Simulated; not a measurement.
# MnCo3C (Pm-3m): relaxations under a series of pressures, by script

How does MnCo3C (Pm-3m) give way under pressure? Aim: relaxations under a series of pressures, for MnCo3C (Pm-3m), run from a script.

Program: an electronic-structure code, driven from Python. Level of theory: DFT PBEsol, plane waves, PAW. These are calculated values, not measurements.

## 1. The structure

It takes space group Pm-3m (No. 221, cubic). Conventional cell: a = 3.754 Å, b = 3.754 Å, c = 3.754 Å, α = 90.00°, β = 90.00°, γ = 90.00°. Mn (site symmetry m-3m) is surrounded by 12 Co at 2.65 Å. Around Co (site symmetry 4/mmm) lie 2 C at 1.88 Å. C (site symmetry m-3m) is surrounded by 6 Co at 1.88 Å.

The script reads mnco3c.cif:

```cif
data_MnCo3C
_cell_length_a 3.754344
_cell_length_b 3.754344
_cell_length_c 3.754344
_cell_angle_alpha 90.00000
_cell_angle_beta 90.00000
_cell_angle_gamma 90.00000
_symmetry_space_group_name_H-M 'P 1'
_symmetry_Int_Tables_number 1
loop_
_symmetry_equiv_pos_as_xyz
'x, y, z'
loop_
_atom_site_label
_atom_site_type_symbol
_atom_site_fract_x
_atom_site_fract_y
_atom_site_fract_z
Mn1 Mn    0.500000    0.500000    0.500000
Co2 Co    0.500000    0.000000    0.000000
Co3 Co    0.000000    0.500000    0.000000
Co4 Co    0.000000    0.000000    0.500000
C5 C    0.000000    0.000000    0.000000
```

## 2. The script

Input file mnco3c.py:

```python
"""Cell of MnCo3C under pressure."""

import warnings

import dft as az
from ase.io import read
import numpy as np

def edges_and_angles(cell):
    cell = np.asarray(cell)
    a, b, c = np.linalg.norm(cell, axis=1)
    cosines = cell[1] @ cell[2] / (b * c), cell[0] @ cell[2] / (a * c), cell[0] @ cell[1] / (a * b)
    return (a, b, c, *np.degrees(np.arccos(cosines)))

warnings.simplefilter("ignore", az.DeckWarning)

atoms = read("mnco3c.cif")
mnco3c = az.Crystal.from_ase(atoms).moments(Mn=5.2, Co=3.2)

calc = (
    mnco3c.calculation()
    .occupations("fermi_dirac")
    .pseudopotentials("paw")
    .spin(az.SpinTreatment.COLLINEAR)  # spin-polarised run
    .scf(tolerance=1e-10)
    .functional("PBEsol")
    .kpoints(mesh=(6, 6, 6))
)

# H = F + PV, with 1 GPa A^3 = 1/160.21766 eV
rows = []
for pressure in [0, 2, 4, 6, 8]:
    done = calc.relax(cell=True, pressure=pressure, force_tolerance=0.02).run(threads=1)
    cell = done.lattice.cell_ang
    n_atoms = len(done.lattice.sites)
    volume = abs(np.linalg.det(cell)) / n_atoms
    enthalpy = done.report["free_energy_ev"] / n_atoms + pressure * volume / 160.21766
    rows.append((pressure, volume, enthalpy, *edges_and_angles(cell)))
    print(f"{pressure} GPa done: {volume:.4f} A^3/atom")

print(" P (GPa)  V (A^3/atom)  H (eV/atom)     a       b       c")
for row in rows:
    print("{:8.1f} {:12.4f} {:14.5f} {:7.4f} {:7.4f} {:7.4f}".format(*row[:6]))
p, v = np.array([row[0] for row in rows], float), np.array([row[1] for row in rows])
print("mean bulk modulus between rows (GPa):", np.round(-np.diff(p) / np.diff(np.log(v)), 1))
```

## 3. Running it

Launch:

```console
$ python mnco3c.py
```

The program printed:

```text
0 GPa done: 10.1015 A^3/atom
2 GPa done: 10.0183 A^3/atom
4 GPa done: 9.9389 A^3/atom
6 GPa done: 9.8628 A^3/atom
8 GPa done: 9.7899 A^3/atom
 P (GPa)  V (A^3/atom)  H (eV/atom)     a       b       c
     0.0      10.1015    -3878.84467  3.6965  3.6965  3.6965
     2.0      10.0183    -3878.71910  3.6863  3.6863  3.6863
     4.0       9.9389    -3878.59454  3.6765  3.6765  3.6765
     6.0       9.8628    -3878.47096  3.6671  3.6671  3.6671
     8.0       9.7899    -3878.34828  3.6581  3.6581  3.6581
mean bulk modulus between rows (GPa): [241.7 251.5 260.1 269.8]
```

Run time: 5.4 min. Hardware: 1 thread of Intel Xeon Platinum 8488C (Sapphire Rapids), shared host; peak memory 0.59 GiB.

## 4. The engine's runs

From the records of these 5 runs:

| run | pressure asked (GPa) | energy from run 1 (meV/atom) | final volume (Å³/atom) | pressure (GPa) | moment (μB/cell) | SCF cycles in all | CPU time (s) |
| --- | --- | --- | --- | --- | --- | --- | --- |
| 1 | 0 | 0.00 | 10.10 | 0.00 | 5.90 | 92 | 70 |
| 2 | 2 | 0.51 | 10.02 | 2.00 | 5.85 | 95 | 64 |
| 3 | 4 | 1.99 | 9.94 | 4.00 | 5.80 | 91 | 59 |
| 4 | 6 | 4.36 | 9.86 | 6.00 | 5.76 | 107 | 71 |
| 5 | 8 | 7.56 | 9.79 | 8.00 | 5.71 | 89 | 61 |

Energies are free energies F = E - TS of the smeared occupations. 

## 5. The relaxation of run 1, step by step

The steps of the relaxation:

| step | E - E(step 1) (eV/cell) | largest force component (eV/Å) | pressure (GPa) | volume (Å³) |
| --- | --- | --- | --- | --- |
| 1 | 0.0000 | 0.0000 | -9.93 | 52.92 |
| 2 | -0.0621 | 0.0000 | -4.92 | 51.63 |
| 3 | -0.0815 | 0.0000 | 0.45 | 50.43 |
| 4 | -0.0814 | 0.0000 | -0.02 | 50.53 |
| 5 | -0.0782 | 0.0000 | -0.11 | 50.53 |
| 6 | -0.0782 | 0.0000 | 0.00 | 50.51 |
| 7 | -0.0782 | 0.0000 | 0.00 | 50.51 |

Step 1 is the start. Steps 5, 7 each repeat the geometry before them on a plane-wave basis chosen anew, so the energy can jump there without any move.

«Before» is this run's own start.

|  | before | after | change |
| --- | --- | --- | --- |
| a (Å) | 3.754 | 3.696 | -1.5 % |
| b (Å) | 3.754 | 3.696 | -1.5 % |
| c (Å) | 3.754 | 3.696 | -1.5 % |
| volume (Å³/atom) | 10.58 | 10.10 | -4.6 % |
| shortest distance (Å) | 1.877 | 1.848 | -1.5 % |
| space group (0.01 Å) | Pm-3m | Pm-3m | same |

The run keeps the 48 symmetry operations of the start, so it could not have lowered the symmetry.

## 6. The relaxation of run 5, step by step

Step by step:

| step | energy from step 1 (eV/cell) | largest force component (eV/Å) | pressure (GPa) | volume (Å³) |
| --- | --- | --- | --- | --- |
| 1 | 0.0000 | 0.0000 | -9.93 | 52.92 |
| 2 | -0.0812 | 0.0000 | -0.42 | 50.62 |
| 3 | -0.0344 | 0.0000 | 9.31 | 48.74 |
| 4 | -0.0465 | 0.0000 | 8.00 | 48.97 |
| 5 | -0.0415 | 0.0000 | 7.87 | 48.97 |
| 6 | -0.0404 | 0.0000 | 8.00 | 48.95 |
| 7 | -0.0404 | 0.0000 | 8.00 | 48.95 |

Step 1 is the start. Steps 5, 7 each repeat the geometry before them on a plane-wave basis chosen anew, so the energy can jump there without any move.

«Before» is this run's own start.

|  | before | after | change |
| --- | --- | --- | --- |
| a (Å) | 3.754 | 3.658 | -2.6 % |
| b (Å) | 3.754 | 3.658 | -2.6 % |
| c (Å) | 3.754 | 3.658 | -2.6 % |
| volume (Å³/atom) | 10.58 | 9.79 | -7.5 % |
| shortest distance (Å) | 1.877 | 1.829 | -2.6 % |
| space group (0.01 Å) | Pm-3m | Pm-3m | same |

The run keeps the 48 symmetry operations of the start, so it could not have lowered the symmetry.

Under a set pressure the enthalpy E + pV is minimised, so E itself may rise.

## 7. Outcome

```
                                   quantity               value
bulk modulus between neighbouring pressures  241.7 to 269.8 GPa
                              runs compared                   5
                            range of energy       7.56 meV/atom
```

The crystal stiffens as it is compressed. The volume falls from 10.10 Å³ an atom at 0 GPa to 9.79 at 8 GPa, by 3.1 %. Between 0 and 2 GPa, -V dP/dV is about 242 GPa, a mean over that step. In run 1, over 4 moves the cell shrank by 4.6 % in volume, and the space group stayed Pm-3m. In run 5, over 4 moves the cell shrank by 7.5 % in volume under the 8 GPa asked, and the space group stayed Pm-3m. Notes:
- At a fixed pressure a relaxation lowers the enthalpy F + PV, while F alone can rise.
- For a metal this k-point mesh is coarse: on a finer one energies can move by several to tens of meV an atom and pressures by half a GPa or more, differences at one mesh by less.
- The structure comes from a database of computed cells and needn't be a stable or known phase.
- Symmetry holds the cell in this phase, so another phase that may be stable under pressure is not reached.
